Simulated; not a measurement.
**BGeH₇Si: a spread of methods and bases**

Aim: run BGeH₇Si under a spread of inputs, and see what each costs and gives.

Computed with an electronic-structure code, Gaussian basis. Level: the settings change from run to run.

**1. The geometry**

The structure was relaxed beforehand with PBE0-D4 in a triple-zeta def2 set.

SMILES `[BH2][GeH2][SiH3]`, 10 atoms, charge 0, spin multiplicity 1.

Atoms are counted from 1 here; the program's logs count them from 0.

Bond lengths: B1–Ge2 2.040 Å, B1–H4 1.194 Å, B1–H5 1.194 Å, Ge2–Si3 2.394 Å, Ge2–H6 1.540 Å, Ge2–H7 1.540 Å, Si3–H8 1.487 Å, Si3–H9 1.487 Å, Si3–H10 1.487 Å. Angles: Ge2–B1–H4 120.6°, Ge2–B1–H5 120.5°, H4–B1–H5 118.8°, B1–Ge2–Si3 105.9°, B1–Ge2–H6 114.2°, B1–Ge2–H7 114.1°, Si3–Ge2–H6 106.8°, Si3–Ge2–H7 106.8°, H6–Ge2–H7 108.4°, Ge2–Si3–H8 110.0°, Ge2–Si3–H9 110.3°, Ge2–Si3–H10 110.3°, H8–Si3–H9 108.8°, H8–Si3–H10 108.8°, H9–Si3–H10 108.6°.

**2. LC-wPBE/ANO-RCC-VTZP**

Input file in.yaml:

```yaml
crystal:
  periodic: [false, false, false]
  atoms:
    - {symbol: B, position_ang: [-1.839176, 0.598849, -0.375972]}
    - {symbol: Ge, position_ang: [0.147276, 0.975459, -0.102858]}
    - {symbol: Si, position_ang: [1.163640, -1.147907, 0.334381]}
    - {symbol: H, position_ang: [-2.587789, 0.578093, 0.554492]}
    - {symbol: H, position_ang: [-2.258717, 0.314464, -1.457451]}
    - {symbol: H, position_ang: [0.459498, 1.876651, 1.106188]}
    - {symbol: H, position_ang: [0.853069, 1.560774, -1.340174]}
    - {symbol: H, position_ang: [2.628666, -0.980172, 0.523932]}
    - {symbol: H, position_ang: [0.586284, -1.751600, 1.564472]}
    - {symbol: H, position_ang: [0.930350, -2.075610, -0.804010]}
basis:
  gaussian: {orbitals: ANO-RCC-VTZP}
hamiltonian: {xc: {name: LC-wPBE}}
```

Launch:

```console
dft run in.yaml --threads 2 --pin off --events-out ev --progress --plain --max-ram 4352MiB
```

What it wrote:

```text
Functional definition: LC-wPBE
  name "LC-wPBE"
  cite "Vydrov & Scuseria, J. Chem. Phys. 125, 234109 (2006) doi:10.1063/1.2409292"
  cite "Heyd & Scuseria, J. Chem. Phys. 120, 7274 (2004) doi:10.1063/1.1668634"
  cite "Ernzerhof & Perdew, J. Chem. Phys. 109, 3313 (1998) doi:10.1063/1.476928"
  cite "Perdew, Burke & Ernzerhof, Phys. Rev. Lett. 77, 3865 (1996) doi:10.1103/PhysRevLett.77.3865"
  parent pbe
  parameter omega = 0.4/bohr
  exchange = pbe_x_sr(omega) + exact_x_lr(omega)
  correlation = pbe_c
1477 factors; their error is unknown
541 factors; integrals over basis functions are off by at most 7.4e-5 eV
mean field evaluation 1: about -65786.0815 eV, gradient 2.0e1 eV
mean field evaluation 2: about -65786.6498 eV, gradient 2.0e1 eV
mean field evaluation 4: about -65786.8958 eV, gradient 6.5e-1 eV
mean field evaluation 8: about -65786.8631 eV, gradient 1.5e-1 eV
mean field evaluation 16: about -65786.8632 eV, gradient 2.8e-5 eV
mean field -65786.86315529 eV, -2417.6226290195 hartree, gradient 1.1e-5 eV, S^2 0.000000; 0 other end points of the search recorded, 0 dependent functions left out
reference -65786.86315530 eV, -2417.6226290199 hartree; 29, 29 occupied and 176, 176 virtual orbitals, 1477 factors
Total energy: -65786.86315530 eV, -2417.6226290199 hartree
Relativity: scalar
```

Run time: 12 s. Hardware: 2 threads of Intel Xeon Platinum 8259CL at 2.50GHz, shared host; peak memory 0.52 GiB.

**3. r2SCANh/cc-pVDZ**

Set apart from the defaults: D3(BJ) dispersion, high accuracy.

Edit in.yaml of step 2 so:

```diff
@@ -14,3 +14,4 @@
 basis:
-  gaussian: {orbitals: ANO-RCC-VTZP}
-hamiltonian: {xc: {name: LC-wPBE}}
+  gaussian: {orbitals: cc-pVDZ}
+hamiltonian: {xc: {name: r2SCANh}, dispersion: d3bj}
+accuracy: high
```

The command is unchanged.

What it wrote, cut to the lines that bear on the results:

```text
Warning: the engine holds no damping parameters fitted to this dispersion correction and functional, so the run takes those fitted to r2scanh beside the three-body term, which d3bj leaves out (hamiltonian.dispersion, under Limitations)
Functional definition: r2SCANh
  name "r2SCANh"
  cite "Bursch, Neugebauer, Ehlert & Grimme, J. Chem. Phys. 156, 134105 (2022) doi:10.1063/5.0086040"
  cite "Furness, Kaplan, Ning, Perdew & Sun, J. Phys. Chem. Lett. 11, 8208 (2020) doi:10.1021/acs.jpclett.0c02405"
  cite "Furness, Kaplan, Ning, Perdew & Sun, J. Phys. Chem. Lett. 11, 9248 (2020) doi:10.1021/acs.jpclett.0c03077"
  parent r2scan
[...]
2216 factors; integrals over basis functions are off by at most 4.5e-9 eV
[...]
mean field -65182.16948210 eV, -2395.4005464057 hartree, gradient 3.7e-8 eV, S^2 0.000000; 0 other end points of the search recorded, 0 dependent functions left out
reference -65182.16948296 eV, -2395.4005464374 hartree; 29, 29 occupied and 65, 65 virtual orbitals, 2216 factors
Total energy: -65182.22943505 eV, -2395.4027496361 hartree
```

Wall time 10 s (2 threads of Intel Xeon Platinum 8259CL at 2.50GHz, shared host); peak memory 0.48 GiB.

**4. SVWN5/ANO-RCC-VTZP**

This run has a grid of angular degree 47.

Edit in.yaml of step 3 so:

```diff
@@ -14,4 +14,3 @@
 basis:
-  gaussian: {orbitals: cc-pVDZ}
-hamiltonian: {xc: {name: r2SCANh}, dispersion: d3bj}
-accuracy: high
+  gaussian: {orbitals: ANO-RCC-VTZP, final_grid: {core_spheres: 20, valence_spheres: 16, degree: 47}}
+hamiltonian: {xc: {name: SVWN5}}
```

Same command.

What it wrote:

```text
Functional definition: SVWN5
  name "SVWN5"
  cite "Dirac, Proc. Camb. Phil. Soc. 26, 376 (1930) doi:10.1017/S0305004100016108"
  cite "Slater, Phys. Rev. 81, 385 (1951) doi:10.1103/PhysRev.81.385"
  cite "Vosko, Wilk & Nusair, Can. J. Phys. 58, 1200 (1980) doi:10.1139/p80-159"
  exchange = slater_x
  correlation = vwn5_c
1477 factors; their error is unknown
mean field evaluation 1: about -65662.6435 eV, gradient 3.4e1 eV
mean field evaluation 2: about -65662.9440 eV, gradient 4.1e1 eV
mean field evaluation 4: about -65665.5046 eV, gradient 2.2e0 eV
mean field evaluation 8: about -65665.5149 eV, gradient 5.2e-2 eV
mean field -65665.48163681 eV, -2413.1619404908 hartree, gradient 8.7e-5 eV, S^2 0.000000; 0 other end points of the search recorded, 0 dependent functions left out
reference -65665.48169799 eV, -2413.1619427391 hartree; 29, 29 occupied and 176, 176 virtual orbitals, 1477 factors
Total energy: -65665.48169799 eV, -2413.1619427391 hartree
Relativity: scalar
```

It took 6.5 s on 2 threads of Intel Xeon Platinum 8259CL at 2.50GHz, shared host; peak memory 0.37 GiB.

**5. HSE06/def2-SVPD**

This run has density fitting with cc-pVTZ-jkfit, D3(BJ) with three-body dispersion.

Edit in.yaml of step 4 so:

```diff
@@ -14,3 +14,4 @@
 basis:
-  gaussian: {orbitals: ANO-RCC-VTZP, final_grid: {core_spheres: 20, valence_spheres: 16, degree: 47}}
-hamiltonian: {xc: {name: SVWN5}}
+  gaussian: {orbitals: def2-SVPD, fitting: {mean_field: cc-pVTZ-jkfit}}
+hamiltonian: {xc: {name: HSE06}, dispersion: d3bjatm}
+output: {forces: true}
```

Same command.

What it wrote, cut to the lines that bear on the results:

```text
Functional definition: HSE06
  name "HSE06"
  cite "Heyd, Scuseria & Ernzerhof, J. Chem. Phys. 118, 8207 (2003) doi:10.1063/1.1564060"
  cite "Krukau, Vydrov, Izmaylov & Scuseria, J. Chem. Phys. 125, 224106 (2006) doi:10.1063/1.2404663"
  cite "Heyd & Scuseria, J. Chem. Phys. 120, 7274 (2004) doi:10.1063/1.1668634"
  cite "Ernzerhof & Perdew, J. Chem. Phys. 109, 3313 (1998) doi:10.1063/1.476928"
  cite "Perdew, Burke & Ernzerhof, Phys. Rev. Lett. 77, 3865 (1996) doi:10.1103/PhysRevLett.77.3865"
  parent pbe
[...]
  # The whole range is PBE's own exchange, as in plane waves. The composition of these papers is wPBEh.
[...]
617 factors; integrals over basis functions are off by at most 1.5e-1 eV
617 factors; integrals over basis functions are off by at most 1.9e-7 eV
[...]
Atom 0 at    -1.839176     0.598849    -0.375972 Å, force     0.208435     0.048455     0.029322 eV/Å
Atom 1 at     0.147276     0.975459    -0.102858 Å, force    -0.009679     0.050747    -0.008842 eV/Å
Atom 2 at     1.163640    -1.147907     0.334381 Å, force    -0.028672     0.049433    -0.010475 eV/Å
Atom 3 at    -2.587789     0.578093     0.554492 Å, force    -0.156911    -0.002907     0.203644 eV/Å
Atom 4 at    -2.258717     0.314464    -1.457451 Å, force    -0.087248    -0.060484    -0.236506 eV/Å
Atom 5 at     0.459498     1.876651     1.106188 Å, force     0.007779     0.015061     0.024501 eV/Å
Atom 6 at     0.853069     1.560774    -1.340174 Å, force     0.015198     0.008301    -0.023625 eV/Å
Atom 7 at     2.628666    -0.980172     0.523932 Å, force     0.130352     0.021651     0.016467 eV/Å
Atom 8 at     0.586284    -1.751600     1.564472 Å, force    -0.055407    -0.050865     0.107812 eV/Å
Atom 9 at     0.930350    -2.075610    -0.804010 Å, force    -0.023847    -0.079393    -0.102299 eV/Å
Dipole moment:    -0.040035     0.003555    -0.006838 e Å
```

Run time: 3.1 s. Hardware: 2 threads of Intel Xeon Platinum 8259CL at 2.50GHz, shared host; peak memory 0.35 GiB.

Largest force 0.259 eV/Å, dipole 0.20 D.

**6. B97M-V/aug-pcseg-2**

This run has multiplicity 3, finite nuclei.

Edit in.yaml of step 5 so:

```diff
@@ -14,4 +14,5 @@
 basis:
-  gaussian: {orbitals: def2-SVPD, fitting: {mean_field: cc-pVTZ-jkfit}}
-hamiltonian: {xc: {name: HSE06}, dispersion: d3bjatm}
+  gaussian: {orbitals: aug-pcseg-2, nuclear_model: gaussian}
+magnetization: {spin_polarized: true, initial_magnetization: 2}
+hamiltonian: {xc: {name: B97M-V}}
 output: {forces: true}
```

The command is unchanged.

What it wrote, cut to the lines that bear on the results:

```text
Functional definition: B97M-V
  name "B97M-V"
  cite "Mardirossian & Head-Gordon, J. Chem. Phys. 142, 074111 (2015) doi:10.1063/1.4907719"
  cite "Becke, J. Chem. Phys. 107, 8554 (1997) doi:10.1063/1.475007"
  cite "Vydrov & Van Voorhis, J. Chem. Phys. 133, 244103 (2010) doi:10.1063/1.3521275"
  # Of w^i u^j: cxij and so on, Table III.
[...]
  gx(w, u) = cx00 + cx01*u + cx02*u^2 + (cx10 + cx11*u)*w
  gss(w, u) = css00 + css02*u^2 + css10*w + (css32*w^3 + css42*w^4)*u^2
  gos(w, u) = cos00 + cos01*u + cos03*u^3 + cos10*w + cos32*w^3*u^2
[...]
      + integral(e_c_pw_mod_opposite_spin*gos(b97_w_opposite, b97_u_opposite)) + vv10(b, c)
1394 factors; their error is unknown
[...]
mean field -65170.40168060 eV, -2394.9680876770 hartree, gradient 4.3e-5 eV, S^2 2.008489; 2 other end points of the search recorded, 0 dependent functions left out
[...]
Atom 0 at    -1.839176     0.598849    -0.375972 Å, force    -2.330783    -0.777344    -0.274444 eV/Å
Atom 1 at     0.147276     0.975459    -0.102858 Å, force     1.039465     0.440562     0.108584 eV/Å
Atom 2 at     1.163640    -1.147907     0.334381 Å, force    -0.261778    -0.949557     0.081905 eV/Å
Atom 3 at    -2.587789     0.578093     0.554492 Å, force     0.792765     0.343441     0.638999 eV/Å
Atom 4 at    -2.258717     0.314464    -1.457451 Å, force     0.965103     0.202793    -0.424708 eV/Å
Atom 5 at     0.459498     1.876651     1.106188 Å, force    -0.179209     0.129497    -0.018685 eV/Å
Atom 6 at     0.853069     1.560774    -1.340174 Å, force    -0.169638     0.123159    -0.070052 eV/Å
Atom 7 at     2.628666    -0.980172     0.523932 Å, force     0.110689     0.176007    -0.006521 eV/Å
Atom 8 at     0.586284    -1.751600     1.564472 Å, force     0.026484     0.144257    -0.099417 eV/Å
Atom 9 at     0.930350    -2.075610    -0.804010 Å, force     0.006902     0.167185     0.064338 eV/Å
Dipole moment:     0.481738    -0.045676     0.083755 e Å
```

Wall time 47 s (2 threads of Intel Xeon Platinum 8259CL at 2.50GHz, shared host); peak memory 0.86 GiB.

Largest force 2.472 eV/Å, dipole 2.36 D, ⟨S²⟩ 2.008.

[end of part 1 of 2]
